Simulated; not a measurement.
# BiF3: stress in a strained cell

Aim: deform BiF3 (equal xx and yy strain of +1 %) and compute stress, forces and field gradients with LAPW, PAW and all-electron datasets made for the crystal.

Computed with an electronic-structure code (DFT LDA, scalar-relativistic, unless a step's input says otherwise).

### 1 Starting point

The structure is cubic, space group Fm-3m (No. 225). Conventional cell: a = 5.785 Å, b = 5.785 Å, c = 5.785 Å, α = 90.00°, β = 90.00°, γ = 90.00°. Bi (site symmetry m-3m) is surrounded by 8 F at 2.51 Å. Around F (site symmetry m-3m) lie 8 F at 2.51 Å. F (site symmetry -43m) has 4 Bi at 2.51 Å and 4 F at 2.51 Å in its first shell of neighbours.

Structure file:

```xyz
4
Lattice="0.0000 2.8927 2.8927 2.8927 0.0000 2.8927 2.8927 2.8927 0.0000" Properties=species:S:1:pos:R:3 pbc="T T T"
Bi    0.0000    0.0000    0.0000
F     2.8927    2.8927    2.8927
F     1.4463    1.4463    1.4463
F     4.3390    4.3390    4.3390
```

Atoms are numbered in the order of the input: Bi1, F2, F3, F4.

### 2 After the deformation

Space group Fm-3m before, I4/mmm after.

### 3 LAPW, all electrons

input.yaml

```yaml
crystal:
  lattice:
    - [0.0, 2.9215765, 2.89265]
    - [2.9215765, 0.0, 2.89265]
    - [2.9215765, 2.9215765, 0.0]
  atoms:
    - { symbol: Bi, position: [0.0, 0.0, 0.0] }
    - { symbol: F, position: [0.5, 0.5, 0.5] }
    - { symbol: F, position: [0.25, 0.25, 0.25] }
    - { symbol: F, position: [0.75, 0.75, 0.75] }
kpoints:
  mp_grid: { grid: [8, 8, 8] }
  band_path:
    path:
      - [0.0, 0.0, 0.0]
      - [0.0, 0.5, 0.5]
      - [0.25, 0.75, 0.5]
      - [0.0, 0.5, 0.0]
      - [0.0, 0.0, 0.0]
      - [0.5, 0.5, 0.0]
      - [0.3775125, 0.6224875, 0.0]
      - [-0.3775125, 0.3775125, 0.0]
      - [0.0, 0.0, 0.0]
    npoints: 5
scf:
  occupations: { method: fermi_dirac, width: 0.01 }
hamiltonian:
  xc: lda
  pseudopotentials: { kind: all_electron, lapw: { basis_error: 0.0005 } }
output:
  forces: true
  stress: true
  eigenvalues: true
```

Run with:

```sh
dft run input.yaml --threads 1 --pin off --max-ram 4096MiB --backend cpu --events-out ev --progress --plain --runs-dir out
```

The program printed, shortened:

```text
LAPW: plane waves up to 8.778 Å⁻¹, error target 5.0e-4 eV per atom; small_component_spin mean_spin; F in spheres of 1.133 Å, 7 of its electrons in bands, Dirac shells []; Bi in spheres of 1.388 Å, 47 of its electrons in bands, Dirac shells []
[...]
Pseudopotentials: kind: all_electron
Pseudopotential: Bi, LAPW, valence charge 47, Koelling and Harmon's equation, gaussian nucleus
Pseudopotential: F, LAPW, valence charge 7, Koelling and Harmon's equation, gaussian nucleus
Functional definition: SPW92
[...]
Crystal: 4 atoms, lattice volume = 49.381 Å³
Basis set: ecut = 293.5512867350627 eV, 537 PW (Γ), exchange–correlation at level 2
Bands: 41, of which v1, the nominal top of the filled ones, is band 34 counted from 1 (33 counted from 0)
Symmetry: 16 space group operations
Space group: I4/mmm (ITA 139), of the structure as read, at distance tolerance 3.7e-5 Å
k-points: 59 of 512
[...]
SCF iter   1: F=—  HF=-593511.986181 eV  |F-HF|=—  |Δ(HF+E_count)|=         —  Δρ=7.05e-2  dr2=4.16e0  ethr=6.13e-3  ⟨swp⟩=2.0  Hψ=14354  notcnv=0
[...]
SCF iter   9: F=-593508.668380 eV  HF=-593508.668380 eV  |F-HF|=3.97e-8  |Δ(HF+E_count)|=   4.65e-7  Δρ=5.93e-6  dr2=3.22e-8  ethr=2.04e-9  ⟨swp⟩=2.0  Hψ=7136  notcnv=0
[...]
NSCF: frozen V_eff on 41 k-points
SCF converged after 9 iterations
Free energy (F): -593508.668380 eV
[...]
E sigma→0 (E₀):  -593508.668380 eV
Fermi energy:    12.076695 eV
[...]
--- Forces (eV/Å), atoms counted from 1 ---
  atom   1  Bi    -0.00000000     0.00000000    -0.00000000
  atom   2  F      0.00000000     0.00000000     0.00000000
  atom   3  F      0.00000000    -0.00000000     0.00000000
  atom   4  F      0.00000000    -0.00000000     0.00000000
[...]
--- Stress (GPa, compression-positive) ---
      -13.146056       0.000000       0.000000
        0.000000     -13.146056       0.000000
        0.000000       0.000000     -13.460780
  P = ⅓ Tr σ = -13.2510 GPa (-132.510 kbar)
--- Band table (eV; the first three rows and the last of 59) ---
[...]
```

Run time: 44 s. Hardware: 1 thread of Intel Xeon Platinum 8488C (Sapphire Rapids), shared host; peak memory 0.57 GiB.

Read from it: pressure -13.25 GPa; gap 3.68 eV.

### 4 Frozen-core PAW

input.yaml

```yaml
crystal:
  lattice:
    - [0.0, 2.9215765, 2.89265]
    - [2.9215765, 0.0, 2.89265]
    - [2.9215765, 2.9215765, 0.0]
  atoms:
    - { symbol: Bi, position: [0.0, 0.0, 0.0] }
    - { symbol: F, position: [0.5, 0.5, 0.5] }
    - { symbol: F, position: [0.25, 0.25, 0.25] }
    - { symbol: F, position: [0.75, 0.75, 0.75] }
kpoints:
  mp_grid: { grid: [8, 8, 8] }
scf:
  occupations: { method: fermi_dirac, width: 0.01 }
hamiltonian:
  xc: lda
  pseudopotentials: { kind: paw }
output:
  forces: true
  stress: true
  eigenvalues: true
  efg: { contact_densities: true }
  write_density: true
  write_potential: true
  elf: true
  volumetric_format: npy
```

Run with:

```sh
dft run input.yaml --threads 1 --pin off --max-ram 4096MiB --backend cpu --events-out ev --progress --plain --runs-dir out
```

The program printed:

```text
Bi: output.efg is read without spin–orbit coupling, which moves field gradients at and beside such atoms by some per cent and up to a factor of two; PAW files take it under magnetization.noncollinear and magnetization.spin_orbit
Engine: dft
Pseudopotentials: kind: paw
Pseudopotential: Bi, paw, valence charge 15, recommended cutoff 420 eV (normal)
Pseudopotential: F, paw, valence charge 7, recommended cutoff 420 eV (normal)
[... 1 set-up line as earlier in the session ...]
  exchange = slater_x
  correlation = pw_c
Crystal: 4 atoms, lattice volume = 49.381 Å³
Basis set: ecut = 420 eV, 941 PW (Γ)
Bands: 22, of which v1, the nominal top of the filled ones, is band 18 counted from 1 (17 counted from 0)
[... 2 set-up lines as earlier in the session ...]
k-points: 59 of 512
Non-local potential: Bi, projectors of the file, l = 0: 2, l = 1: 2, l = 2: 2, l = 3: 2
Non-local potential: F, projectors of the file, l = 0: 2, l = 1: 2, l = 2: 1
PAW form: soft (Blöchl's): semilocal exchange-correlation on the pseudo side does not see the compensation charge
PAW frozen core: Bi, regenerated for the run's functional, and the local potential with it (the file was generated under x = pbe(κ = 0.804, μ = 0.2195149727645171), c = pbe(β = 0.06672455060314922))
PAW frozen core: F, regenerated for the run's functional, and the local potential with it (the file was generated under x = pbe(κ = 0.804, μ = 0.2195149727645171), c = pbe(β = 0.06672455060314922))
PAW one-centre angular grid: Bi, 590 points (default); XC on 64 Gauss nodes
PAW one-centre angular grid: F, 110 points (default); XC on 64 Gauss nodes
Initial density: superposition of atomic densities (neutral atoms: chi_scale 0, normalization atom), corrected by the library's trained network
Initial wavefunctions: pseudopotential atomic-orbital guess
Functional: x = slater, c = lda
SCF iter   1: F=—  HF=-14467.647019 eV  |F-HF|=—  |Δ(HF+E_count)|=         —  Δρ=2.43e-2  dr2=2.21e-1  ethr=1.77e-3  ⟨swp⟩=6.3  Hψ=5758  notcnv=0
preconditioner: auto → none  [insulator: Δε(μ)=3.393 eV  Ē_g=18.285 eV  σ=0.010 eV  W_gap=1.00  n_scr=14 (ndim 8)  ℏωp=31.7 eV  f_vac=0.000  D(μ)=0.00/eV (n_scr^D=0)  ε∞_Penn≈4.0]
SCF iter   2: F=—  HF=-14467.592690 eV  |F-HF|=—  |Δ(HF+E_count)|=   5.43e-2  Δρ=4.48e-3  dr2=1.26e-2  ethr=6.14e-4  ⟨swp⟩=2.8  Hψ=2635  notcnv=0
SCF iter   3: F=—  HF=-14467.588994 eV  |F-HF|=—  |Δ(HF+E_count)|=   3.70e-3  Δρ=1.46e-3  dr2=1.20e-3  ethr=3.51e-5  ⟨swp⟩=2.8  Hψ=1645  notcnv=0
SCF iter   4: F=—  HF=-14467.588573 eV  |F-HF|=—  |Δ(HF+E_count)|=   4.22e-4  Δρ=1.15e-4  dr2=2.15e-6  ethr=3.34e-6  ⟨swp⟩=2.4  Hψ=1940  notcnv=0
SCF iter   5: F=—  HF=-14467.588565 eV  |F-HF|=—  |Δ(HF+E_count)|=   7.51e-6  Δρ=3.24e-5  dr2=1.46e-7  ethr=5.96e-9  ⟨swp⟩=2.1  Hψ=2075  notcnv=0
SCF iter   6: F=-14467.588565 eV  HF=-14467.588565 eV  |F-HF|=3.47e-9  |Δ(HF+E_count)|=   8.91e-8  Δρ=2.63e-6  dr2=3.26e-9  ethr=2.78e-10  ⟨swp⟩=9.2  Hψ=9556  notcnv=0
SCF 1 converged in 6 iterations: F = -14467.588565 eV  dr2 = 3.26e-9
SCF converged after 6 iterations
Free energy (F): -14467.588565 eV
Harris-Foulkes:  -14467.588565 eV  (|F-HF|=3.47e-9)
Internal energy: -14467.588565 eV  (E = F + TS)
E sigma→0 (E₀):  -14467.588565 eV
Fermi energy:    9.456662 eV
--- Per-component energies (eV) ---
  E_band       = -121.768816
  E_kinetic    = 911.446101
  E_local      = -2592.623963  (includes V_loc(G=0)·N_el)
  E_nonlocal   = 795.427177
  E_hartree    = 850.394316
  E_xc         = -384.540070
  E_vxc        = -447.356149  (∫ρ·V_xc dr)
  E_paw        = -10913.835855  (= ΣΔE_a)
  E_vpaw       = -489.455724  (= ΣTr[D̂ρ^β])
  E_aug_tail   = 0.005588  (compensation charges beyond the density's cutoff)
  E_ewald      = -3134.196730
  E_core_change = 0.334870  (= ΣΔE_core)
  E_smearing   = -0.000000  (= −TS)
  E_closure    = -0.000000  (closes the sum)
  Σ components = -14467.588565   (vs F -14467.588565, Δ=0.00e0)
--- Forces (eV/Å), atoms counted from 1 ---
  atom   1  Bi    -0.00000000     0.00000000     0.00000000
  atom   2  F      0.00000000     0.00000000    -0.00000000
  atom   3  F     -0.00000000    -0.00000000     0.00000000
  atom   4  F     -0.00000000     0.00000000     0.00000000
  max |Σ_I F_I| component: 2.78e-17 eV/Å
--- Stress (GPa, compression-positive) ---
      -13.181890       0.000000       0.000000
        0.000000     -13.181890       0.000000
        0.000000       0.000000     -13.492889
  P = ⅓ Tr σ = -13.2856 GPa (-132.856 kbar)
--- PAW observables at the nuclei: V_zz in 10²¹ V/m², potentials from the cell's mean, atoms counted from 1 ---
  atom   1  Bi V_zz =    -0.422434   η = 0.0000   by run symmetry: allowed
            electrostatic potential = -17828.591906 V   contact ρ = 17838174.345929 e/Å³
  atom   2  F  V_zz =    +0.488465   η = 0.0000   by run symmetry: allowed
            electrostatic potential = -744.162379 V   contact ρ = 3086.201174 e/Å³
  atom   3  F  V_zz =    -0.163585   η = 0.0000   by run symmetry: allowed
            electrostatic potential = -742.361997 V   contact ρ = 3086.850935 e/Å³
  atom   4  F  V_zz =    -0.163585   η = 0.0000   by run symmetry: allowed
            electrostatic potential = -742.361997 V   contact ρ = 3086.850935 e/Å³
--- Band table (eV; the first three rows and the last of 59) ---
  k-point 0: bands = ["-14.0619", "-14.0336", "-14.0336", "-14.0330", "-13.9950", "-13.9910", "-12.9882", "-11.0343", "-0.1043", "4.3044", "4.3274", "4.3274", "4.7568", "4.7568", "4.8430", "6.4312", "6.5043", "6.5043", "13.1406", "13.1406", "13.1932", "20.8758"]
  k-point 1: bands = ["-14.1129", "-14.0306", "-14.0303", "-13.9950", "-13.9931", "-13.9804", "-12.9365", "-11.0612", "-0.3238", "4.0326", "4.2435", "4.2540", "4.6970", "4.7483", "5.0604", "6.5912", "6.6402", "6.9016", "12.8064", "13.0973", "13.1288", "21.1525"]
  k-point 2: bands = ["-14.2649", "-14.0252", "-14.0247", "-13.9933", "-13.9906", "-13.7790", "-12.8593", "-11.1287", "-0.8428", "3.8044", "4.1188", "4.1211", "4.5433", "4.5904", "5.6831", "6.8927", "6.9343", "7.3322", "12.2444", "13.0181", "13.0368", "21.8218"]
  k-point 58: bands = ["-14.4966", "-14.0445", "-13.9920", "-13.9920", "-13.9812", "-13.4294", "-12.6260", "-11.2729", "-1.7170", "2.5252", "2.5252", "5.4560", "5.4560", "5.5472", "5.8949", "6.0773", "7.4581", "7.4581", "12.0022", "14.0133", "14.0133", "20.3897"]
```

Run time: 4.2 s. Hardware: 1 thread of Intel Xeon Platinum 8488C (Sapphire Rapids), shared host; peak memory 0.47 GiB.

This run gives: pressure -13.29 GPa; gap on the k mesh 3.74 eV; Vzz Bi1 -0.42 (η = 0.00), F2 0.49 (η = 0.00), F3 -0.16 (η = 0.00) (10²¹ V/m²).

The fields are shown in the conventional cell of this run's space group, carried over from its grid by interpolation.

Density in a lattice plane of the grid's cell (edges 4.13 and 5.79 Å, at 0.000 of the third edge), which holds Bi and F.

Values in e/Å³, 12 rows by 8 columns:
```
 5.06  2.63  0.40  0.22  0.33  0.22  0.40  2.63
 0.71  0.42  0.26  1.20  3.93  1.20  0.26  0.42
 0.14  0.11  0.25  3.35 13.05  3.35  0.25  0.11
 0.31  0.18  0.16  1.11  3.97  1.11  0.16  0.18
 4.30  1.22  0.17  0.18  0.33  0.18  0.17  1.22
13.05  3.51  0.24  0.07  0.07  0.07  0.24  3.51
 4.30  1.22  0.17  0.18  0.33  0.18  0.17  1.22
 0.31  0.18  0.16  1.11  3.97  1.11  0.16  0.18
 0.14  0.11  0.25  3.35 13.05  3.35  0.25  0.11
 0.71  0.42  0.26  1.20  3.93  1.20  0.26  0.42
 5.06  2.63  0.40  0.22  0.33  0.22  0.40  2.63
 8.20  4.73  0.59  0.10  0.07  0.10  0.59  4.73
```
Columns run along the first of these edges and rows up along the second, over one cell in 8 and 12 even steps from the bottom left corner. Atoms in the plane (fractional): Bi at (0.00, 0.00), F at (0.00, 0.50), F at (0.50, 0.75), F at (0.50, 0.25).

ELF in the same plane.

Ten even steps from '0' (0.02) to '9' (0.81):
```
113552101110125531
345531146764113554
554312589998521345
332114899899841123
000015997579951000
110004899899840001
774101589998510147
999610146764101699
889840001110004898
579961000000016997
889840001110004898
999610146764101699
774101589998510147
110004899899840001
000015997579951000
332114899899841123
554312589998521345
345531146764113554
113552101110125531
822453100000135422
```
Columns run along the first of these edges and rows up along the second, over one cell in 18 and 20 even steps from the bottom left corner. Atoms in the plane (fractional): Bi at (0.00, 0.00), F at (0.00, 0.50), F at (0.50, 0.75), F at (0.50, 0.25).

Both are smooth fields of the valence electrons: close to the nuclei they are not physical.

Outside the cores ELF peaks at 0.82 in the shell around F, 0.6 Å from F.

### 5 Datasets made for this crystal

Changes to input.yaml since step 4:

```diff
@@ -16,3 +16,3 @@
   xc: lda
-  pseudopotentials: { kind: paw }
+  pseudopotentials: { kind: all_electron, datasets: crystal }
 output:
@@ -22,5 +22 @@
   efg: { contact_densities: true }
-  write_density: true
-  write_potential: true
-  elf: true
-  volumetric_format: npy
```

Run with:

```sh
dft run input.yaml --threads 1 --pin off --max-ram 4096MiB --backend cpu --events-out ev --progress --plain --runs-dir out
```

The program printed, shortened:

```text
[...]
Bi: output.efg is read without spin–orbit coupling, which moves field gradients at and beside such atoms by some per cent and up to a factor of two; PAW files take it under magnetization.noncollinear and magnetization.spin_orbit
[...]
[... 1 set-up line as earlier in the session ...]
Pseudopotential: Bi, paw, valence charge 23, recommended cutoff 340 eV (normal), Koelling and Harmon's equation, gaussian nucleus
Pseudopotential: F, paw, valence charge 7, recommended cutoff 340 eV (normal), Koelling and Harmon's equation, gaussian nucleus
[... 1 set-up line as earlier in the session ...]
[...]
Crystal: 4 atoms, lattice volume = 49.381 Å³
Basis set: ecut = 340 eV, 725 PW (Γ)
Bands: 27, of which v1, the nominal top of the filled ones, is band 22 counted from 1 (21 counted from 0)
[... 2 set-up lines as earlier in the session ...]
[...]
--- Stress (GPa, compression-positive) ---
      -13.145730       0.000000       0.000000
        0.000000     -13.145730       0.000000
        0.000000       0.000000     -13.460664
  P = ⅓ Tr σ = -13.2507 GPa (-132.507 kbar)
--- PAW observables at the nuclei: V_zz in 10²¹ V/m², potentials from the cell's mean, atoms counted from 1 ---
  atom   1  Bi V_zz =    -0.419834   η = 0.0000   by run symmetry: allowed
            electrostatic potential = -17821.626754 V   contact ρ = 17824996.430022 e/Å³
  atom   2  F  V_zz =    +0.485681   η = 0.0000   by run symmetry: allowed
            electrostatic potential = -742.119406 V   contact ρ = 3087.191889 e/Å³
  atom   3  F  V_zz =    -0.161766   η = 0.0000   by run symmetry: allowed
            electrostatic potential = -740.309268 V   contact ρ = 3087.838186 e/Å³
  atom   4  F  V_zz =    -0.161766   η = 0.0000   by run symmetry: allowed
            electrostatic potential = -740.309268 V   contact ρ = 3087.838186 e/Å³
--- Band table (eV; the first three rows and the last of 59) ---
[... band rows left out ...]
[...]
```

Run time: 13 s. Hardware: 1 thread of Intel Xeon Platinum 8488C (Sapphire Rapids), shared host; peak memory 0.69 GiB.

This run gives: pressure -13.25 GPa; gap on the k mesh 3.74 eV; Vzz Bi1 -0.42 (η = 0.00), F2 0.49 (η = 0.00), F3 -0.16 (η = 0.00) (10²¹ V/m²).

### 6 Side by side

Stress (GPa, compression positive):

```csv
method,xx,yy,zz,yz,xz,xy
LAPW,-13.15,-13.15,-13.46,0.00,0.00,0.00
PAW,-13.18,-13.18,-13.49,0.00,0.00,0.00
crystal datasets,-13.15,-13.15,-13.46,0.00,0.00,0.00
```

```
          method  pressure (GPa)  gap on the k mesh (eV)  Vzz Bi1 (10²¹ V/m²)  Vzz F2 (10²¹ V/m²)  Vzz F3 (10²¹ V/m²)  SCF cycles, by the record's count
            LAPW          -13.25                    3.74                    –                   –                   –                                  9
             PAW          -13.29                    3.74                -0.42                0.49               -0.16                                  6
crystal datasets          -13.25                    3.74                -0.42                0.49               -0.16                                  9
```

### 7 Summary of results

| quantity | value |
| --- | --- |
| pressure | LAPW -13.25, PAW -13.29, crystal datasets -13.25 GPa |
| largest shear or deviatoric stress (LAPW) | 0.21 GPa |

In words: The largest part of the stress beyond the pressure is 0.21 GPa in size, in the zz component; the atoms are carried along and not relaxed. No run of the undeformed cell stands beside it, so pressure and stress hold what the given cell had before the change, as far as its symmetry allows. PAW: stress within 0.04 GPa of LAPW. Crystal datasets: stress within 0.01 GPa of LAPW. Spin-orbit coupling is left out, though the cell holds Bi; in elements this heavy it can shift bands and gaps by tenths of an eV.

These are semilocal Kohn-Sham gaps, which aren't the measured quantity. Such gaps usually fall short of the measured ones; spin-orbit coupling, left out here, narrows gaps with Bi, so the two errors partly cancel.
